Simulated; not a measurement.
**Se: single points about a listed cell**

How do energy, forces, pressure and gap of Se change under random distortions, further strains and shifts, distortions that keep the symmetry, other functionals? Each case is one self-consistent run.

Program: an electronic-structure code. Level of theory: DFT PBEsol, scalar-relativistic, plane waves, PAW. These are calculated values, not measurements.

### Step 1. Starting point

Symmetry: Pm-3m, No. 221, cubic system. The conventional cell has a = 2.811 Å, b = 2.811 Å, c = 2.811 Å, α = 90.00°, β = 90.00°, γ = 90.00°. Around Se (site symmetry m-3m) lie 6 Se at 2.81 Å.

Coordinates:

```cif
data_structure
_symmetry_space_group_name_H-M 'Pm-3m'
_symmetry_Int_Tables_number 221
_cell_length_a 2.8106
_cell_length_b 2.8106
_cell_length_c 2.8106
_cell_angle_alpha 90.000
_cell_angle_beta 90.000
_cell_angle_gamma 90.000
_cell_volume 22.20
loop_
_atom_site_label
_atom_site_type_symbol
_atom_site_symmetry_multiplicity
_atom_site_Wyckoff_symbol
_atom_site_fract_x
_atom_site_fract_y
_atom_site_fract_z
_atom_site_occupancy
Se1 Se 1 a 0.00000 0.00000 0.00000 1
```

The structure comes from the Materials Project (structure only).

### Step 2. Functional and cell changed: PBE

The change: strain xx, yy, zz, yz, xz, xy = +2.1, +2.1, +2.1, +0.0, +0.0, +0.0 %.

The input, input.yaml:

```yaml
crystal:
  lattice:
    - [2.8705966461, 0.0, 0.0]
    - [0.0, 2.8705966461, 0.0]
    - [0.0, 0.0, 2.8705966461]
  atoms:
    - { symbol: Se, position: [0.0, 0.0, 0.0] }
basis:
  ecutwfc: 420
kpoints:
  mp_grid: { grid: [14, 14, 14] }
hamiltonian:
  xc: pbe
scf:
  occupations: { method: gaussian, width: 0.1 }
output:
  forces: true
  stress: true
  eigenvalues: true
```

Started as:

```
> dft run input.yaml --threads 1 --pin off --max-ram 1331MiB --backend cpu --events-out ev --progress --plain --runs-dir out
```

Log (excerpt; [...] marks lines left out):

```text
Warning: RAYON_NUM_THREADS=1 ignored (pool sized by the plan → 1); use --threads N
[...]
Pseudopotentials: kind: paw
Pseudopotential: Se, paw, valence charge 16, recommended cutoff 420 eV (normal), Se.paw
Functional definition: PBE
[...]
Crystal: 1 atoms, lattice volume = 23.655 Å³
Basis set: ecut = 420 eV, 461 PW (Γ), exchange–correlation on 40×40×40 points (8 copies of the dense FFT grid, shifted against one another)
Bands: 12, of which v1, the nominal top of the filled ones, is band 8 counted from 1 (7 counted from 0)
Symmetry: 48 space group operations
Space group: Pm-3m (ITA 221), of the structure as read, at distance tolerance 2.9e-5 Å
k-points: 120 of 2744
[...]
SCF iter   1: F=—  HF=-5468.900047 eV  |F-HF|=—  |Δ(HF+E_count)|=         —  Δρ=1.09e-3  dr2=2.40e-4  ethr=1.77e-3  ⟨swp⟩=5.3  Hψ=8668  notcnv=0
[...]
SCF iter   6: F=-5468.900273 eV  HF=-5468.900273 eV  |F-HF|=6.38e-10  |Δ(HF+E_count)|=   9.58e-8  Δρ=1.42e-6  dr2=2.48e-10  ethr=6.25e-10  ⟨swp⟩=3.1  Hψ=5505  notcnv=0
[...]
SCF converged after 6 iterations
Free energy (F): -5468.900273 eV
[...]
E sigma→0 (E₀):  -5468.899188 eV
Entropy (-TS):   -0.002170 eV (-2.170 meV/atom)
Fermi energy:    9.009716 eV
[...]
--- Forces (eV/Å), atoms counted from 1 ---
  atom   1  Se     0.00000000    -0.00000000     0.00000000
[...]
--- Stress (GPa, compression-positive) ---
       -2.777381       0.000000       0.000000
        0.000000      -2.777381       0.000000
        0.000000       0.000000      -2.777381
  P = ⅓ Tr σ = -2.7774 GPa (-27.774 kbar)
--- Band table (eV; the first three rows and the last of 120) ---
  k-point 0: bands = ["-39.4574", "-39.4574", "-39.4388", "-39.4388", "-39.4388", "-6.6313", "10.3350", "10.3350", "10.3350", "16.6402", "16.9015", "16.9015"]
[...]
```

Wall time 4.3 s (1 thread of an x86-64 CPU, shared host); peak memory 0.32 GiB.

### Step 3. A change within the space group

Against the listed cell: strain xx, yy, zz, yz, xz, xy = +2.3, +2.3, +2.3, +0.0, +0.0, +0.0 %.

The input, input.yaml:

```yaml
crystal:
  lattice:
    - [2.8747281737, 0.0, 0.0]
    - [0.0, 2.8747281737, 0.0]
    - [0.0, 0.0, 2.8747281737]
  atoms:
    - { symbol: Se, position: [0.0, 0.0, 0.0] }
basis:
  ecutwfc: 420
kpoints:
  mp_grid: { grid: [14, 14, 14] }
hamiltonian:
  xc: pbesol
scf:
  occupations: { method: gaussian, width: 0.1 }
output:
  forces: true
  stress: true
  eigenvalues: true
  populations: true
```

Started as:

```
> dft run input.yaml --threads 1 --pin off --max-ram 1331MiB --backend cpu --events-out ev --progress --plain --runs-dir out
```

Log (excerpt; [...] marks lines left out):

```text
Warning: RAYON_NUM_THREADS=1 ignored (pool sized by the plan → 1); use --threads N
[...]
[... 2 set-up lines as earlier in the session ...]
Functional definition: PBEsol
[...]
Crystal: 1 atoms, lattice volume = 23.757 Å³
Basis set: ecut = 420 eV, 461 PW (Γ), exchange–correlation on 40×40×40 points (8 copies of the dense FFT grid, shifted against one another)
Bands: 12, of which v1, the nominal top of the filled ones, is band 8 counted from 1 (7 counted from 0)
[... 2 set-up lines as earlier in the session ...]
k-points: 120 of 2744
[...]
SCF iter   1: F=—  HF=-5424.069508 eV  |F-HF|=—  |Δ(HF+E_count)|=         —  Δρ=1.26e-3  dr2=2.64e-4  ethr=1.77e-3  ⟨swp⟩=5.3  Hψ=8672  notcnv=0
[...]
SCF iter   6: F=-5424.069415 eV  HF=-5424.069415 eV  |F-HF|=2.46e-11  |Δ(HF+E_count)|=  3.76e-10  Δρ=4.67e-7  dr2=7.30e-11  ethr=4.44e-11  ⟨swp⟩=1.7  Hψ=4678  notcnv=0
[...]
SCF converged after 6 iterations
Free energy (F): -5424.069415 eV
[...]
E sigma→0 (E₀):  -5424.068339 eV
Entropy (-TS):   -0.002151 eV (-2.151 meV/atom)
Fermi energy:    8.806002 eV
[...]
--- Forces (eV/Å), atoms counted from 1 ---
  atom   1  Se     0.00000000     0.00000000    -0.00000000
[...]
--- Stress (GPa, compression-positive) ---
       -6.287568      -0.000000       0.000000
       -0.000000      -6.287568       0.000000
        0.000000       0.000000      -6.287568
  P = ⅓ Tr σ = -6.2876 GPa (-62.876 kbar)
--- Band table (eV; the first three rows and the last of 120) ---
  k-point 0: bands = ["-39.6700", "-39.6700", "-39.6517", "-39.6517", "-39.6517", "-6.8019", "10.1329", "10.1329", "10.1329", "16.2082", "16.6779", "16.6779"]
[...]
--- Löwdin populations: 1 site ---
  site symbol       q [e]
     0     Se     15.9681
  spilling = 0.001992 (of n_electrons = 16.000000)
```

Run time: 5.3 s. Hardware: 1 thread of an x86-64 CPU, shared host; peak memory 0.32 GiB.

Per atom:

```csv
atom,Löwdin electrons
Se1,15.97
```

### Step 4. A distortion of lower symmetry

Against the listed cell: strain xx, yy, zz, yz, xz, xy = +2.0, +0.9, +1.2, +0.0, +1.0, +0.0 %.

Changes to input.yaml since step 3:

```diff
@@ -2,5 +2,5 @@
   lattice:
-    - [2.8747281737, 0.0, 0.0]
-    - [0.0, 2.8747281737, 0.0]
-    - [0.0, 0.0, 2.8747281737]
+    - [2.8664932241, 0.0, 0.0281056302]
+    - [0.0, 2.8370385236, 0.0]
+    - [0.0281056302, 0.0, 2.842940706]
   atoms:
```

Started as:

```
> dft run input.yaml --threads 1 --pin off --max-ram 1331MiB --backend cpu --events-out ev --progress --plain --runs-dir out
```

Log (excerpt; [...] marks lines left out):

```text
Warning: RAYON_NUM_THREADS=1 ignored (pool sized by the plan → 1); use --threads N
[...]
[... 3 set-up lines as earlier in the session ...]
[...]
Crystal: 1 atoms, lattice volume = 23.118 Å³
Basis set: ecut = 420 eV, 461 PW (Γ), exchange–correlation on 40×40×40 points (8 copies of the dense FFT grid, shifted against one another)
Bands: 12, of which v1, the nominal top of the filled ones, is band 8 counted from 1 (7 counted from 0)
Symmetry: 4 space group operations
Space group: P2/m (ITA 10), of the structure as read, at distance tolerance 2.8e-5 Å
k-points: 800 of 2744
[...]
SCF iter   1: F=—  HF=-5424.090905 eV  |F-HF|=—  |Δ(HF+E_count)|=         —  Δρ=1.24e-3  dr2=2.23e-4  ethr=1.77e-3  ⟨swp⟩=5.2  Hψ=58263  notcnv=0
[...]
SCF iter   6: F=-5424.090817 eV  HF=-5424.090817 eV  |F-HF|=7.55e-11  |Δ(HF+E_count)|=  3.28e-10  Δρ=9.32e-7  dr2=1.23e-10  ethr=2.96e-11  ⟨swp⟩=1.6  Hψ=30803  notcnv=0
[...]
SCF converged after 6 iterations
Free energy (F): -5424.090817 eV
[...]
E sigma→0 (E₀):  -5424.089697 eV
Entropy (-TS):   -0.002239 eV (-2.239 meV/atom)
Fermi energy:    9.257977 eV
[...]
--- Forces (eV/Å), atoms counted from 1 ---
  atom   1  Se     0.00000000     0.00000000     0.00000000
[...]
--- Stress (GPa, compression-positive) ---
       -5.307568       0.000000      -0.260621
        0.000000      -4.398661       0.000000
       -0.260621       0.000000      -4.606761
  P = ⅓ Tr σ = -4.7710 GPa (-47.710 kbar)
--- Band table (eV; the first three rows and the last of 800) ---
  k-point 0: bands = ["-39.2719", "-39.2658", "-39.2512", "-39.2463", "-39.2459", "-6.5823", "10.4606", "10.6877", "10.7274", "16.7402", "17.0915", "17.1450"]
[...]
--- Löwdin populations: 1 site ---
  site symbol       q [e]
     0     Se     15.9662
  spilling = 0.002112 (of n_electrons = 16.000000)
```

Run time: 28 s. Hardware: 1 thread of an x86-64 CPU, shared host; peak memory 0.48 GiB.

By site:

```csv
atom,Löwdin electrons
Se1,15.97
```

### Step 5. A change within a subgroup

Against the listed cell: strain xx, yy, zz, yz, xz, xy = +2.3, +2.3, -0.7, +0.0, +0.0, +0.0 %.

The input, input.yaml:

```yaml
crystal:
  lattice:
    - [2.8743065893, 0.0, 0.0]
    - [0.0, 2.8743065893, 0.0]
    - [0.0, 0.0, 2.7899896987]
  atoms:
    - { symbol: Se, position: [0.0, 0.0, 0.0] }
basis:
  ecutwfc: 420
kpoints:
  mp_grid: { grid: [12, 12, 14] }
hamiltonian:
  xc: pbesol
scf:
  occupations: { method: gaussian, width: 0.1 }
output:
  forces: true
  stress: true
  eigenvalues: true
```

Started as:

```
> dft run input.yaml --threads 1 --pin off --max-ram 1331MiB --backend cpu --events-out ev --progress --plain --runs-dir out
```

Log (excerpt; [...] marks lines left out):

```text
Warning: RAYON_NUM_THREADS=1 ignored (pool sized by the plan → 1); use --threads N
[...]
[... 3 set-up lines as earlier in the session ...]
[...]
Crystal: 1 atoms, lattice volume = 23.050 Å³
Basis set: ecut = 420 eV, 461 PW (Γ), exchange–correlation on 40×40×40 points (8 copies of the dense FFT grid, shifted against one another)
Bands: 12, of which v1, the nominal top of the filled ones, is band 8 counted from 1 (7 counted from 0)
Symmetry: 16 space group operations
Space group: P4/mmm (ITA 123), of the structure as read, at distance tolerance 2.8e-5 Å
k-points: 224 of 2016
[...]
SCF iter   1: F=—  HF=-5424.084173 eV  |F-HF|=—  |Δ(HF+E_count)|=         —  Δρ=1.29e-3  dr2=1.86e-4  ethr=1.77e-3  ⟨swp⟩=5.2  Hψ=16169  notcnv=0
[...]
SCF iter   6: F=-5424.084131 eV  HF=-5424.084131 eV  |F-HF|=2.73e-11  |Δ(HF+E_count)|=   2.98e-9  Δρ=7.30e-7  dr2=9.88e-11  ethr=6.67e-11  ⟨swp⟩=2.0  Hψ=8948  notcnv=0
[...]
SCF converged after 6 iterations
Free energy (F): -5424.084131 eV
[...]
E sigma→0 (E₀):  -5424.082555 eV
Entropy (-TS):   -0.003151 eV (-3.151 meV/atom)
Fermi energy:    9.317418 eV
[...]
--- Forces (eV/Å), atoms counted from 1 ---
  atom   1  Se    -0.00000000     0.00000000     0.00000000
[...]
--- Stress (GPa, compression-positive) ---
       -5.095914       0.000000       0.000000
        0.000000      -5.095914       0.000000
        0.000000       0.000000      -2.862668
  P = ⅓ Tr σ = -4.3515 GPa (-43.515 kbar)
--- Band table (eV; the first three rows and the last of 224) ---
  k-point 0: bands = ["-39.2301", "-39.2074", "-39.2016", "-39.2016", "-39.1892", "-6.5638", "10.4297", "10.4297", "11.1897", "16.5983", "16.9649", "17.5791"]
[...]
```

Wall time 6.7 s (1 thread of an x86-64 CPU, shared host); peak memory 0.36 GiB.

(Continued in part 2 of 2.)
